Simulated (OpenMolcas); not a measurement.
**Hf³⁺ among point charges: CASSCF levels and susceptibility**

How does a field of 6 point charges split the states of Hf³⁺, and what χT follows?

Method: state-averaged CASSCF, spin-orbit coupling by RASSI with atomic mean-field integrals. Code: OpenMolcas 26.06.

1 further run of the same task is left out (it didn't finish).

## (1) The atom as given

- Species: Hf³⁺ (hafnium, Z = 72, 69 electrons)
- Basis: ANO-RCC-VTZP [8s7p5d3f2g1h], 104 functions
- Scalar Hamiltonian: DKH2, point nucleus
- Inactive shells: 1s 2s 2p 3s 3p 3d 4s 4p 4d 4f 5s 5p
- Active space: 1 electron in 5 orbitals (5d)
- Some configurations of this space: 5d
- Orbitals: optimised for each spin and parity, averaged over all roots

The outer shells:

5d
```
5d [↑ ][  ][  ][  ][  ]
```

The ion sits among 6 point charges of -1.5 e arranged as a trigonal antiprism (D3d), 2.2 Å from the ion, with a polar angle of 61.9° against the regular 54.74°. The active orbitals were held to one l.

Each step is its own input file, run in one work folder so that later steps find the files of earlier ones. Labels, J, g values, rates, χT and fits are worked out afterwards by a script from the matrices that RASSI stores. The input lists half of the charges; inversion (Group=XYZ) makes the rest.

## (2) Basis and integrals

File a.inp:

```
&GATEWAY
Coord
1

Hf 0.0 0.0 0.0
Basis=ANO-RCC-VTZP
Group=XYZ
NoMove
AngMom=0.0 0.0 0.0
AMFI
XField
3 Angstrom 0
0.000000 1.939797 1.037877 -1.500000
1.679913 -0.969898 1.037877 -1.500000
1.679913 0.969898 -1.037877 -1.500000
&SEWARD
```

Command:

```sh
> OMP_NUM_THREADS=1 MOLCAS_MEM=1689 MOLCAS_PROJECT=a pymolcas a.inp > a.log
```

Standard output:

```text
Basis set label: HF.ANO-RCC...8S7P5D3F2G1H.

      Electronic valence basis set:
      ------------------
      Associated Effective Charge  72.000000 au
      Associated Actual Charge     72.000000 au
      Nuclear Model: Point charge

      Shell  nPrim  nBasis  Cartesian Spherical Contaminant
         s      24       8        X
         p      21       7        X
         d      15       5                 X
         f      11       3                 X
         g       4       2                 X
         h       2       1                 X
                  Relativistic Douglas-Kroll-Hess integrals:
                    - DKH order of Hamiltonian: 2
                    - DKH order of Properties : 0
                  Atomic mean-field integrals
```

## (3) Reference wave functions, doublets of even parity, 5 roots

File a.inp:

```
&RASSCF
FileOrb=start.orb
Symmetry=1
Spin=2
nActEl=1 0 0
Inactive=15 19
Ras2=5 0
CIRoot=5 5 1
SDav=5
CIMx=300
Iter=120 100
PrWF=0.3
OrbListing=Nothing
MaxOrb=0
SupSym
1
25 4 5 6 7 8 10 11 12 13 14 16 17 18 19 20 24 25 26 27 28 29 30 31 32
33
0
>>> COPY $Project.JobIph JOB001
```

start.orb holds the contracted functions of the basis, ordered by shell, or the orbitals of the step before.

Standard output:

```text
Wave function specifications:
      -----------------------------

      Number of closed shell electrons          68
      Number of electrons in active shells       1
      Max number of holes in RAS1 space          0
      Max nr of electrons in RAS3 space          0
      Number of inactive orbitals               34
      Number of active orbitals                  5
      Number of secondary orbitals              65
      Spin quantum number                      0.5
      State symmetry                             1
Orbital specifications:
      -----------------------

      Symmetry species                           1   2
                                                ag  au
      Frozen orbitals                            0   0
      Inactive orbitals                         15  19
      Active orbitals                            5   0
      RAS1 orbitals                              0   0
      RAS2 orbitals                              5   0
      RAS3 orbitals                              0   0
      Secondary orbitals                        31  34
      Deleted orbitals                           0   0
      Number of basis functions                 51  53
      Number of CSFs                             5
      Number of root(s) required                 5
      Iter CI   SX   CI       RASSCF       Energy    max ROT     max BLB   max BLB  Level Ln srch  Step   QN
          iter iter root      energy       change     param      element    value   shift minimum  type update
 Nr of preliminary CI iterations:   1
      Total energies have been shifted. Add               -15000.00 au
        1   1   16    0   -68.98657449    0.00E+00   2.28E-01*  17  20 2  1.17E-01*  0.00   0.00    SX    NO
        2   1   18    0   -69.01553596   -2.90E-02*  1.68E-01*  13  32 2 -1.19E-01*  0.00   0.00    SX    NO
        3   1   16    0   -69.01105153    4.48E-03*  1.85E-01*  10  29 2  1.48E-01*  0.00   0.00    SX    NO
        4   1   18    0   -69.00715637    3.90E-03*  1.99E-01*  13  32 2 -1.78E-01*  0.00   0.00    SX    NO
        5   1   16    0   -68.99833438    8.82E-03*  9.48E-02   13  32 2  2.20E-01*  0.00   0.45    SX   YES
        6   1   16    0   -69.02332412   -2.50E-02*  5.08E-02   13  32 2 -1.82E-02*  0.00   0.94    QN   YES
        7   1   15    0   -69.02354080   -2.17E-04* -2.67E-02   19  25 2  2.94E-03*  0.00   0.75    QN   YES
        8   1   13    0   -69.02359015   -4.93E-05*  5.61E-03   16  35 2  2.22E-03*  0.00   0.80    QN   YES
        9   1   10    0   -69.02359450   -4.35E-06* -1.35E-03   11  37 2  1.37E-04*  0.00   0.90    QN   YES
       10   1   12    0   -69.02359476   -2.54E-07*  4.44E-04   13  32 2 -2.23E-04*  0.00   0.66    QN   YES
       11   1    8    0   -69.02359487   -1.11E-07*  1.84E-05   15  34 2  2.71E-05   0.00   0.98    QN   YES
       12   1    6    0   -69.02359487   -3.73E-10  -4.75E-06   19  25 2  1.74E-06   0.00   0.92    QN   YES
      Convergence after 12 iterations
       13   1    6    0   -69.02359487   -2.55E-11  -4.75E-06   19  25 2  3.54E-07   0.00   0.92    QN   YES
      Natural orbitals and occupation numbers for root  1
      sym 1:   0.000000  -0.000000   1.000000  -0.000000  -0.000000
      Natural orbitals and occupation numbers for root  2
      sym 1:   0.000000   1.000000  -0.000000  -0.000000   0.000000
      Natural orbitals and occupation numbers for root  3
      sym 1:  -0.000000  -0.000000  -0.000000   1.000000  -0.000000
::    RASSCF root number  1 Total energy: -15069.06739462
::    RASSCF root number  2 Total energy: -15069.04696218
::    RASSCF root number  3 Total energy: -15069.04696217
::    RASSCF root number  4 Total energy: -15068.97832772
::    RASSCF root number  5 Total energy: -15068.97832765
```

## (4) State interaction with spin-orbit coupling

File a.inp:

```
&RASSI
NrOfJobIphs=1 5
1 2 3 4 5
IphNames
JOB001
EJob
SpinOrbit
DIPRint=1.0
SOCoupling=1000.0
Subsets=2
Property=9
'ANGMOM' 1 'ANGMOM' 2 'ANGMOM' 3 'MLTPL  1' 1 'MLTPL  1' 2 'MLTPL  1' 3
'AMFI' 1 'AMFI' 2 'AMFI' 3
SOProperty=3
'ANGMOM' 1 'ANGMOM' 2 'ANGMOM' 3
```

Standard output:

```text
SPIN-FREE ENERGIES:
  (Shifted by EMIN (a.u.) =     -15069.0673946179)

 SF State       Relative EMIN(au)   Rel lowest level(eV)    D:o, cm**(-1)      L_eff

     1             0.0000000000        0.0000000000              0.0000         2.0
     2             0.0204324369        0.5559949334           4484.4016         2.0
     3             0.0204324443        0.5559951340           4484.4032         2.0
     4             0.0890668940        2.4236336557          19547.9237         1.9
     5             0.0890669632        2.4236355365          19547.9389         1.9
     Dipole printing threshold changed to   1.00000000E+00
Eigenvalues of complex Hamiltonian:
   -----------------------------------
  (Shifted by EMIN (a.u.) =     -15069.0673946179)

 SO State       Relative EMIN(au)   Rel lowest level(eV)    D:o, cm**(-1)     J-value

     1            -0.0033178386        0.0000000000              0.0000         1.7
     2            -0.0033178386        0.0000000000              0.0000         1.7
     3             0.0190241773        0.6079572225           4903.5057         1.5
     4             0.0190241773        0.6079572225           4903.5057         1.5
     5             0.0226487418        0.7065866480           5699.0057         2.0
     6             0.0226487418        0.7065866480           5699.0057         2.0
     7             0.0859322954        2.4286198682          19588.1403         1.6
     8             0.0859322954        2.4286198682          19588.1403         1.6
     9             0.0947113626        2.6675104576          21514.9228         1.4
    10             0.0947113626        2.6675104576          21514.9228         1.4
Weights of the five most important spin-orbit-free states for each spin-orbit state.

 SO State  Total energy (au)           Spin-free states, spin, and weights
 -------------------------------------------------------------------------------------------------------
    1        -0.003318       1 0.5  0.8812    2 0.5  0.0563    3 0.5  0.0563    4 0.5  0.0031    5 0.5  0.0031
    2        -0.003318       1 0.5  0.8812    2 0.5  0.0563    3 0.5  0.0563    4 0.5  0.0031    5 0.5  0.0031
    3         0.019024       2 0.5  0.4872    3 0.5  0.4872    4 0.5  0.0128    5 0.5  0.0128    1 0.5  0.0000
    4         0.019024       2 0.5  0.4872    3 0.5  0.4872    4 0.5  0.0128    5 0.5  0.0128    1 0.5  0.0000
    5         0.022649       3 0.5  0.4409    2 0.5  0.4409    1 0.5  0.1155    4 0.5  0.0013    5 0.5  0.0013
    6         0.022649       3 0.5  0.4409    2 0.5  0.4409    1 0.5  0.1155    4 0.5  0.0013    5 0.5  0.0013
    7         0.085932       4 0.5  0.4872    5 0.5  0.4872    3 0.5  0.0128    2 0.5  0.0128    1 0.5  0.0000
    8         0.085932       4 0.5  0.4872    5 0.5  0.4872    3 0.5  0.0128    2 0.5  0.0128    1 0.5  0.0000
    9         0.094711       5 0.5  0.4956    4 0.5  0.4956    1 0.5  0.0032    2 0.5  0.0028    3 0.5  0.0028
   10         0.094711       5 0.5  0.4956    4 0.5  0.4956    1 0.5  0.0032    2 0.5  0.0028    3 0.5  0.0028
 -------------------------------------------------------------------------------------------------------
```

Time for these steps: 4.8 s (1 thread of Arm Neoverse N1, shared host).

States without spin-orbit coupling:

```tsv
state	degeneracy	E (cm-1)	free-ion L (%)
2A1	1	0	D (100)
2E	2	4484	D (100)
2E	2	19548	D (100)
```

With spin-orbit coupling:

```
E (cm-1)  Degeneracy  Label  2S+1               g
     0.0           2   E1/2     2  0.30 0.30 1.67
    4904           2   E3/2     2  0.00 0.00 1.70
    5699           2   E1/2     2  1.21 1.57 1.57
   19588           2   E3/2     2  0.00 0.00 0.86
   21515           2   E1/2     2  0.14 0.14 4.45
```

Principal g values are given for doublets only; a zero marks a field direction without first-order Zeeman splitting.

Powder χT (cm³ K/mol): 0.09 at 2 K, 0.09 at 5 K, 0.09 at 10 K, 0.09 at 20 K, 0.10 at 50 K, 0.10 at 100 K, 0.11 at 150 K, 0.12 at 200 K, 0.12 at 250 K, 0.13 at 300 K.

Orbitals of the lowest block (energies include the constant potential of the surroundings):

```tsv
shell	space	energy (hartree)	mean occupation	⟨r²⟩ (bohr²)
1s	inactive	-2408.4783	2.000	0.000463
2s	inactive	-416.2240	2.000	0.00755
2p	inactive	-366.5770	6.000	0.00621
3s	inactive	-96.1436	2.000	0.0495
3p	inactive	-80.9366	6.000	0.0500
3d	inactive	-62.2698	10.000	0.0419
4s	inactive	-19.5678	2.000	0.248
4p	inactive	-14.4595	6.000	0.281
4d	inactive	-7.6050	10.000	0.334
4f	inactive	0.0042	14.000	0.549
5s	inactive	-1.7845	2.000	1.49
5p	inactive	-0.4365	6.000	2.00
5d	RAS2		1.000	5.20
```

## (5) Results

```
                                            quantity                              value
                                              method                             CASSCF
                              spin-free ground state    2A1, 1-fold in its orbital part
first state of the same spin within the active space                    2E at 4480 cm⁻¹
                                        lowest level  2-fold E1/2, g = 0.30, 0.30, 1.67
                                          next level                        4903.5 cm⁻¹
                                         χT at 300 K                     0.13 cm³ K/mol
                           effective moment at 300 K                            1.02 μB
```

In words: The spin-free ground state (2A1) comes to 100 % from free-ion D terms and keeps the highest spin of the shell. χT at 300 K is 0.13, against 0.38 cm³ K/mol for the spin alone, so orbital moment lowers it. The field of point charges can differ much from that of real complexes. This is an electrostatic model: the charges have no orbitals.
